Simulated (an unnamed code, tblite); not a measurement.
# NaLaS2 with GFN2-xTB from a Python script

These are simulated results from tblite 0.8.0, not measurements. The cell began as a database structure and was relaxed with r2SCAN in plane waves (unnamed code). It may be hypothetical. All runs are without spin polarisation.

The symmetry is R-3m (No. 166, trigonal); a = 4.225 Å, c = 19.847 Å in the conventional setting, 25.56 Å³ an atom. Na has 6 S at 3.00 Å; La has 6 S at 2.90 Å; S has 3 La at 2.90 Å and 3 Na at 3.00 Å.

tblite solves periodic systems at the zone centre alone, so the script builds a cluster of 3×3×1 conventional cells (108 atoms), which folds in a coarse mesh of k points.

run.py reads:

```python
import json
from ase import Atoms
from ase.build import make_supercell
from ase.units import Bohr, GPa, Hartree
from tblite.interface import Calculator

atoms = Atoms(['Na', 'La', 'S', 'S'],
              cell=[[2.11236914, 1.21957689, 6.61560816], [-2.11236914, 1.21957689, 6.61560816], [0.0, -2.43915378, 6.61560816]],
              scaled_positions=[[0.5, 0.5, 0.5], [0.0, 0.0, 0.0], [0.745571347, 0.745571347, 0.745571347], [0.254428653, 0.254428653, 0.254428653]],
              pbc=True)
cluster = make_supercell(atoms, [[3, -3, 0], [0, 3, -3], [1, 1, 1]])
calc = Calculator('GFN2-xTB', cluster.numbers, cluster.positions / Bohr, lattice=cluster.cell[:] / Bohr, periodic=cluster.pbc)
calc.set('temperature', 0.02 / Hartree)
calc.set('max-iter', 150)
res = calc.singlepoint()
levels = res.get('orbital-energies') * Hartree
nv = round(res.get('orbital-occupations').sum() / 2)
cells = len(cluster) // len(atoms)
out = {'energy_per_cell': res.get('energy') * Hartree / cells, 'homo': levels[nv - 1], 'lumo': levels[nv],
       'stress': (-res.get('virial') * Hartree / cluster.get_volume() / GPa).tolist(), 'charges': res.get('charges')[:len(atoms)].tolist(), 'electrons': 2 * nv / cells}
json.dump(out, open('results.json', 'w'))
for key, value in out.items():
    print(key, value)
```

Command: `python run.py`.

What it printed:

```
------------------------------------------------------------
  cycle        total energy    energy error   density error
------------------------------------------------------------
      1     -219.0018962210  -2.1927972E+02   2.0471892E+00
      2     -223.2730666578  -4.2711704E+00   6.4051521E-01
      3     -224.6264646082  -1.3533980E+00   3.3249313E-01
      4     -224.5858799813   4.0584627E-02   3.1365920E-01
      5     -222.5397837659   2.0460962E+00   2.5320039E-01
      6     -223.6221062223  -1.0823225E+00   2.9651741E-01
      7     -224.1003705102  -4.7826429E-01   1.5034601E-01
      8     -224.7776173171  -6.7724681E-01   7.8172219E-01
      9     -225.0146806570  -2.3706334E-01   4.1209323E-01
     10     -225.0361756929  -2.1495036E-02   2.8076705E-02
     11     -225.0459711449  -9.7954519E-03   4.7461328E-02
     12     -225.0340216969   1.1949448E-02   4.0857380E-02
     13     -225.0517558349  -1.7734138E-02   4.5995431E-02
     14     -225.0588006845  -7.0448496E-03   3.7913236E-02
     15     -225.0600666076  -1.2659232E-03   3.0936735E-02
     16     -225.0597258818   3.4072579E-04   2.2915608E-02
     17     -225.0623085039  -2.5826221E-03   1.4210141E-02
     18     -225.0623872468  -7.8742826E-05   1.2695130E-02
     19     -225.0622913619   9.5884831E-05   1.2716091E-02
     20     -225.0622653500   2.6011936E-05   8.5249230E-03
     21     -225.0625504362  -2.8508626E-04   4.0319164E-03
     22     -225.0627303940  -1.7995779E-04   1.3833773E-03
     23     -225.0627405352  -1.0141193E-05   1.2215905E-03
     24     -225.0627406140  -7.8731972E-08   1.3389903E-03
     25     -225.0627568779  -1.6263942E-05   1.0915923E-03
     26     -225.0627460865   1.0791449E-05   6.1808660E-04
     27     -225.0627484615  -2.3750291E-06   8.0615528E-04
     28     -225.0627542463  -5.7848186E-06   7.0590659E-04
     29     -225.0627545045  -2.5823152E-07   7.0016777E-04
     30     -225.0627498718   4.6327265E-06   1.0133442E-03
     31     -225.0627529689  -3.0971357E-06   1.3292494E-03
     32     -225.0627578969  -4.9279252E-06   1.1389195E-03
     33     -225.0627605434  -2.6465421E-06   8.4778106E-04
     34     -225.0627606544  -1.1094056E-07   8.3711081E-04
     35     -225.0627602507   4.0368846E-07   9.0252530E-04
     36     -225.0627621398  -1.8891546E-06   6.2929466E-04
     37     -225.0627629191  -7.7933183E-07   4.4843132E-04
     38     -225.0627628771   4.2048072E-08   4.6173566E-04
     39     -225.0627628038   7.3299361E-08   4.6881197E-04
     40     -225.0627631269  -3.2309057E-07   3.1155567E-04
     41     -225.0627634500  -3.2310015E-07   1.3111329E-04
     42     -225.0627634824  -3.2384463E-08   1.1891095E-04
     43     -225.0627634445   3.7867522E-08   7.3084385E-05
     44     -225.0627634461  -1.5789681E-09   8.3905727E-05
     45     -225.0627634794  -3.3321555E-08   6.5203675E-05
     46     -225.0627634256   5.3856638E-08   9.2237031E-05
     47     -225.0627633774   4.8198388E-08   1.0407137E-04
     48     -225.0627635199  -1.4259084E-07   3.1269262E-05
     49     -225.0627635478  -2.7834517E-08   3.4605993E-05
     50     -225.0627635463   1.5279511E-09   3.9237076E-05
     51     -225.0627635475  -1.2179271E-09   5.9557286E-05
     52     -225.0627635482  -7.0389206E-10   4.0852145E-05
     53     -225.0627635332   1.4935097E-08   5.2223518E-05
     54     -225.0627635266   6.6720247E-09   4.9664951E-05
     55     -225.0627635333  -6.7756787E-09   2.7541396E-05
     56     -225.0627635508  -1.7420632E-08   2.6331921E-05
     57     -225.0627635503   4.3445425E-10   2.9132719E-05
     58     -225.0627635547  -4.4093724E-09   4.2169660E-05
     59     -225.0627635573  -2.5685836E-09   2.5276090E-05
     60     -225.0627635570   2.8956038E-10   2.2211239E-05
     61     -225.0627635560   9.6994768E-10   2.2057923E-05
     62     -225.0627635449   1.1159869E-08   4.6824088E-05
     63     -225.0627635410   3.8433825E-09   7.9301822E-05
     64     -225.0627635460  -4.9687969E-09   6.8067364E-05
     65     -225.0627635413   4.7612048E-09   7.3162452E-05
     66     -225.0627635287   1.2539687E-08   7.6768590E-05
     67     -225.0627635508  -2.2128290E-08   5.8360065E-05
     68     -225.0627635563  -5.4391194E-09   4.6017582E-05
     69     -225.0627635553   1.0196572E-09   4.1972080E-05
     70     -225.0627635450   1.0216041E-08   2.3712217E-05
     71     -225.0627635147   3.0379368E-08   3.0446681E-05
     72     -225.0627635131   1.5866419E-09   2.4702964E-05
     73     -225.0627635143  -1.2337011E-09   2.4539701E-05
     74     -225.0627634839   3.0388094E-08   2.7398244E-05
     75     -225.0627634996  -1.5698305E-08   2.4327398E-05
     76     -225.0627635518  -5.2187971E-08   2.2121123E-05
     77     -225.0627635485   3.3269885E-09   3.1323563E-05
     78     -225.0627635502  -1.6684965E-09   1.8712727E-05
------------------------------------------------------------

energy_per_cell -226.82480513607607
homo -10.414925820916498
lumo -10.34843564826041
stress [[-8.729353646194005, -9.01531422446712e-05, 9.840640041321277e-07], [-9.015314224454976e-05, -8.729457542325976, -4.761920931327252e-08], [9.840640045278088e-07, -4.761920963631733e-08, -22.724066531648802]]
charges [1.1537945050493659, 0.3821203223082681, -0.7679573742227624, -0.7679318566793207]
electrons 16.0
```

The cycle table is in hartree for the whole cluster, and the lines after it are in eV (the energy for one cell). The printed stress is in GPa and positive in compression, and the pressure is its mean diagonal.

GFN2-xTB gives a gap of 0.07 eV. On the same cell, plane-wave PBE (unnamed code, 8×8×8 k points and the special points) gives a gap of 2.56 eV and r2SCAN a gap of 2.92 eV; on shared hosts these took about 10 and 26 core-seconds on the 4-atom cell. Spin-orbit coupling, left out in all these runs, can cut or reorder the gap by tenths of an eV, up to about 1 eV with Pb or Bi. This method closes a gap that PBE finds, a failure in kind.

The same script was run on cells scaled at fixed shape and fractional coordinates:

```tsv
volume (Å³/atom)	energy (meV/atom)	pressure (GPa, positive in compression)	gap (eV)
22.50	252.7	-24.07	0.97
24.03	-233.1	-46.23	0.09
25.56	0.0	-13.39	0.07
27.10	108.1	-10.05	0.06
28.63	199.1	-9.07	0.04
```

Between some volumes the energy jumps against the pressure, likely to another self-consistent state.

xTB was fitted mostly to molecules, and a small cluster samples few k points, so gaps, pressures and kinks along a curve can be far from a solid's.

The runs are scalar-relativistic, without spin-orbit coupling.
